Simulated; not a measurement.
**In2Pt: response to strain**

Aim: deform In2Pt (equal xx and yy strain of -1 %) and compute stress, forces and field gradients with LAPW, PAW and all-electron datasets made for the crystal.

Method: DFT PBEsol, scalar-relativistic.

### 1 The starting structure

Symmetry: Fm-3m, No. 225, cubic system. Conventional cell: a = 6.364 Å, b = 6.364 Å, c = 6.364 Å, α = 90.00°, β = 90.00°, γ = 90.00°. In (site symmetry -43m) is surrounded by 4 Pt at 2.76 Å. Pt (site symmetry m-3m) has 8 In at 2.76 Å in its first shell of neighbours.

Coordinates:

```xyz
3
Lattice="0.0000 3.1820 3.1820 3.1820 0.0000 3.1820 3.1820 3.1820 0.0000" Properties=species:S:1:pos:R:3 pbc="T T T"
In    1.5910    1.5910    1.5910
In    4.7730    4.7730    4.7730
Pt    0.0000    0.0000    0.0000
```

Atoms are numbered in the order of the input: In1, In2, Pt3.

### 2 After the deformation

Space group Fm-3m before, I4/mmm after.

### 3 Full-potential LAPW

File input.yaml:

```yaml
crystal:
  lattice:
    - [0.0, 3.15018, 3.182]
    - [3.15018, 0.0, 3.182]
    - [3.15018, 3.15018, 0.0]
  atoms:
    - { symbol: In, position: [0.25, 0.25, 0.25] }
    - { symbol: In, position: [0.75, 0.75, 0.75] }
    - { symbol: Pt, position: [0.0, 0.0, 0.0] }
kpoints:
  mp_grid: { grid: [11, 11, 11] }
  band_path:
    path:
      - [0.0, 0.0, 0.0]
      - [0.0, 0.5, 0.5]
      - [0.25, 0.75, 0.5]
      - [0.0, 0.5, 0.0]
      - [0.0, 0.0, 0.0]
      - [0.5, 0.5, 0.0]
      - [0.3725125, 0.6274875, 0.0]
      - [-0.3725125, 0.3725125, 0.0]
      - [0.0, 0.0, 0.0]
    npoints: 5
scf:
  occupations: { method: fermi_dirac, width: 0.08 }
hamiltonian:
  xc: pbesol
  pseudopotentials: { kind: all_electron, lapw: { basis_error: 0.001 } }
output:
  forces: true
  stress: true
  eigenvalues: true
```

Command:

```
dft run input.yaml --threads 1 --pin off --max-ram 4096MiB --backend cpu --events-out ev --progress --plain --runs-dir out
```

Standard output, cut to the lines that bear on the results:

```text
LAPW: plane waves up to 8.508 Å⁻¹, error target 1.0e-3 eV per atom; small_component_spin mean_spin; In in spheres of 1.363 Å, 21 of its electrons in bands, Dirac shells []; Pt in spheres of 1.375 Å, 42 of its electrons in bands, Dirac shells []
[...]
Pseudopotentials: kind: all_electron
Pseudopotential: In, LAPW, valence charge 21, Koelling and Harmon's equation, gaussian nucleus
Pseudopotential: Pt, LAPW, valence charge 42, Koelling and Harmon's equation, gaussian nucleus
Functional definition: PBEsol
[...]
Crystal: 3 atoms, lattice volume = 63.154 Å³
Basis set: ecut = 275.80848347332056 eV, 645 PW (Γ), exchange–correlation at level 2
Bands: 51, of which v1, the nominal top of the filled ones, is band 42 counted from 1 (41 counted from 0)
Symmetry: 16 space group operations
Space group: I4/mmm (ITA 139), of the structure as read, at distance tolerance 4.0e-5 Å
k-points: 126 of 1331
[...]
SCF iter   1: F=—  HF=-820767.063965 eV  |F-HF|=—  |Δ(HF+E_count)|=         —  Δρ=2.10e-2  dr2=1.95e-1  ethr=2.31e-4  ⟨swp⟩=2.9  Hψ=40891  notcnv=0
[...]
the basis was enlarged: its passes take 210.4 KiB over the memory plan, 1 of 1 planned eigensolver slots
[...]
SCF iter   8: F=-820766.709820 eV  HF=-820766.709820 eV  |F-HF|=7.80e-9  |Δ(HF+E_count)|=   1.10e-7  Δρ=4.61e-6  dr2=1.29e-8  ethr=2.72e-10  ⟨swp⟩=2.1  Hψ=18349  notcnv=0
[...]
NSCF: frozen V_eff on 41 k-points
SCF converged after 8 iterations
Free energy (F): -820766.709820 eV
[...]
E sigma→0 (E₀):  -820766.697058 eV
Entropy (-TS):   -0.025525 eV (-8.508 meV/atom)
Fermi energy:    17.844659 eV
[...]
--- Forces (eV/Å), atoms counted from 1 ---
  atom   1  In     0.00000000    -0.00000000     0.00000000
  atom   2  In     0.00000000    -0.00000000     0.00000000
  atom   3  Pt     0.00000000     0.00000000    -0.00000000
[...]
--- Stress (GPa, compression-positive) ---
        3.048868       0.000000       0.000000
        0.000000       3.048868       0.000000
        0.000000       0.000000       2.448878
  P = ⅓ Tr σ = 2.8489 GPa (28.489 kbar)
--- Band table (eV; the first three rows and the last of 126) ---
[...]
```

Wall time 2.2 min (1 thread of Arm Neoverse V1, shared host); peak memory 1 GiB.

Result: pressure 2.85 GPa; no gap.

### 4 Frozen-core PAW

File input.yaml:

```yaml
crystal:
  lattice:
    - [0.0, 3.15018, 3.182]
    - [3.15018, 0.0, 3.182]
    - [3.15018, 3.15018, 0.0]
  atoms:
    - { symbol: In, position: [0.25, 0.25, 0.25] }
    - { symbol: In, position: [0.75, 0.75, 0.75] }
    - { symbol: Pt, position: [0.0, 0.0, 0.0] }
kpoints:
  mp_grid: { grid: [11, 11, 11] }
scf:
  occupations: { method: fermi_dirac, width: 0.08 }
hamiltonian:
  xc: pbesol
  pseudopotentials: { kind: paw }
output:
  forces: true
  stress: true
  eigenvalues: true
  efg: { contact_densities: true }
```

Command:

```
dft run input.yaml --threads 1 --pin off --max-ram 4096MiB --backend cpu --events-out ev --progress --plain --runs-dir out
```

Standard output, cut to the lines that bear on the results:

```text
In, Pt: output.efg is read without spin–orbit coupling, which moves field gradients at and beside such atoms by some per cent and up to a factor of two; PAW files take it under magnetization.noncollinear and magnetization.spin_orbit
[...]
Pseudopotentials: kind: paw
Pseudopotential: In, paw, valence charge 13, recommended cutoff 420 eV (normal)
Pseudopotential: Pt, paw, valence charge 18, recommended cutoff 420 eV (normal)
Functional definition: PBEsol
[...]
Crystal: 3 atoms, lattice volume = 63.154 Å³
Basis set: ecut = 420 eV, 1243 PW (Γ), exchange–correlation on 60×60×60 points (8 copies of the dense FFT grid, shifted against one another)
Bands: 27, of which v1, the nominal top of the filled ones, is band 22 counted from 1 (21 counted from 0)
Symmetry: 16 space group operations
Space group: I4/mmm (ITA 139), of the structure as read, at distance tolerance 4.0e-5 Å
[...]
  atom   2  In     0.00000000     0.00000000     0.00000000
  atom   3  Pt    -0.00000000     0.00000000    -0.00000000
[...]
--- Stress (GPa, compression-positive) ---
        3.033052       0.000000       0.000000
        0.000000       3.033052      -0.000000
        0.000000       0.000000       2.433450
  P = ⅓ Tr σ = 2.8332 GPa (28.332 kbar)
--- PAW observables at the nuclei: V_zz in 10²¹ V/m², potentials from the cell's mean, atoms counted from 1 ---
  atom   1  In V_zz =    +0.050670   η = 0.0000   by run symmetry: allowed
            electrostatic potential = -7944.849499 V   contact ρ = 1131357.652805 e/Å³
  atom   2  In V_zz =    +0.050670   η = 0.0000   by run symmetry: allowed
            electrostatic potential = -7944.849499 V   contact ρ = 1131357.652805 e/Å³
  atom   3  Pt V_zz =    -0.177788   η = 0.0000   by run symmetry: allowed
            electrostatic potential = -16118.411635 V   contact ρ = 12069464.283112 e/Å³
--- Band table (eV; the first three rows and the last of 126) ---
[... band rows left out ...]
[...]
```

Wall time 15 s (1 thread of Arm Neoverse V1, shared host); peak memory 0.5 GiB.

Read from it: pressure 2.83 GPa; no gap; Vzz In1 0.05 (η = 0.00), Pt3 -0.18 (η = 0.00) (10²¹ V/m²).

### 5 Datasets made for this crystal

Edit input.yaml of step 4 so:

```diff
@@ -15,3 +15,3 @@
   xc: pbesol
-  pseudopotentials: { kind: paw }
+  pseudopotentials: { kind: all_electron, datasets: crystal }
 output:
```

Command:

```
dft run input.yaml --threads 1 --pin off --max-ram 4096MiB --backend cpu --events-out ev --progress --plain --runs-dir out
```

Standard output, cut to the lines that bear on the results:

```text
[...]
In, Pt: output.efg is read without spin–orbit coupling, which moves field gradients at and beside such atoms by some per cent and up to a factor of two; PAW files take it under magnetization.noncollinear and magnetization.spin_orbit
[...]
Pseudopotentials: kind: all_electron
Pseudopotential: In, paw, valence charge 21, recommended cutoff 260 eV (normal), Koelling and Harmon's equation, gaussian nucleus
Pseudopotential: Pt, paw, valence charge 18, recommended cutoff 260 eV (normal), Koelling and Harmon's equation, gaussian nucleus
Functional definition: PBEsol
[...]
Crystal: 3 atoms, lattice volume = 63.154 Å³
Basis set: ecut = 260 eV, 609 PW (Γ), exchange–correlation on 48×48×48 points (8 copies of the dense FFT grid, shifted against one another)
Bands: 22, of which v1, the nominal top of the filled ones, is band 18 counted from 1 (17 counted from 0)
[...]
        0.000000      -0.000000       2.447517
  P = ⅓ Tr σ = 2.8474 GPa (28.474 kbar)
  It holds what live shells' own plane waves past their cutoff add
--- PAW observables at the nuclei: V_zz in 10²¹ V/m², potentials from the cell's mean, atoms counted from 1 ---
  atom   1  In V_zz =    +0.044761   η = 0.0000   by run symmetry: allowed
            electrostatic potential = -7942.871558 V   contact ρ = 1131287.740834 e/Å³
  atom   2  In V_zz =    +0.044761   η = 0.0000   by run symmetry: allowed
            electrostatic potential = -7942.871558 V   contact ρ = 1131287.740834 e/Å³
  atom   3  Pt V_zz =    -0.185047   η = 0.0000   by run symmetry: allowed
            electrostatic potential = -16115.506662 V   contact ρ = 12062330.449788 e/Å³
--- Band table (eV; the first three rows and the last of 126) ---
  k-point 0: bands = ["3.1166", "3.1357", "3.3193", "3.3318", "3.3318", "3.6723", "3.6723", "3.6802", "3.9204", "3.9325", "7.7262", "13.5149", "13.5149", "13.5268", "14.9379", "14.9606", "19.0096", "22.3507", "22.3507", "22.4838"]
[...]
```

Run time: 40 s. Hardware: 1 thread of Arm Neoverse V1, shared host; peak memory 0.94 GiB.

In short: pressure 2.85 GPa; no gap; Vzz In1 0.04 (η = 0.00), Pt3 -0.19 (η = 0.00) (10²¹ V/m²).

### 6 Side by side

Stress (GPa, compression positive):

| method | xx | yy | zz | yz | xz | xy |
| --- | --- | --- | --- | --- | --- | --- |
| LAPW | 3.05 | 3.05 | 2.45 | 0.00 | 0.00 | 0.00 |
| PAW | 3.03 | 3.03 | 2.43 | 0.00 | 0.00 | 0.00 |
| crystal datasets | 3.05 | 3.05 | 2.45 | 0.00 | 0.00 | 0.00 |

| method | pressure (GPa) | Vzz In1 (10²¹ V/m²) | Vzz Pt3 (10²¹ V/m²) | SCF cycles, by the record's count |
| --- | --- | --- | --- | --- |
| LAPW | 2.85 | – | – | 8 |
| PAW | 2.83 | 0.05 | -0.18 | 6 |
| crystal datasets | 2.85 | 0.04 | -0.19 | 11 |

### 7 Outcome

| quantity | value |
| --- | --- |
| pressure | LAPW 2.85, PAW 2.83, crystal datasets 2.85 GPa |
| largest shear or deviatoric stress (LAPW) | 0.40 GPa |

In words: The largest part of the stress beyond the pressure is 0.40 GPa in size, in the zz component; the atoms are carried along and not relaxed. No run of the undeformed cell stands beside it, so pressure and stress hold what the given cell had before the change, as far as its symmetry allows. PAW: stress within 0.02 GPa of LAPW. Crystal datasets: stress within 0.01 GPa of LAPW. Spin-orbit coupling is left out, though the cell holds Pt; in elements this heavy it can shift bands and gaps by tenths of an eV.
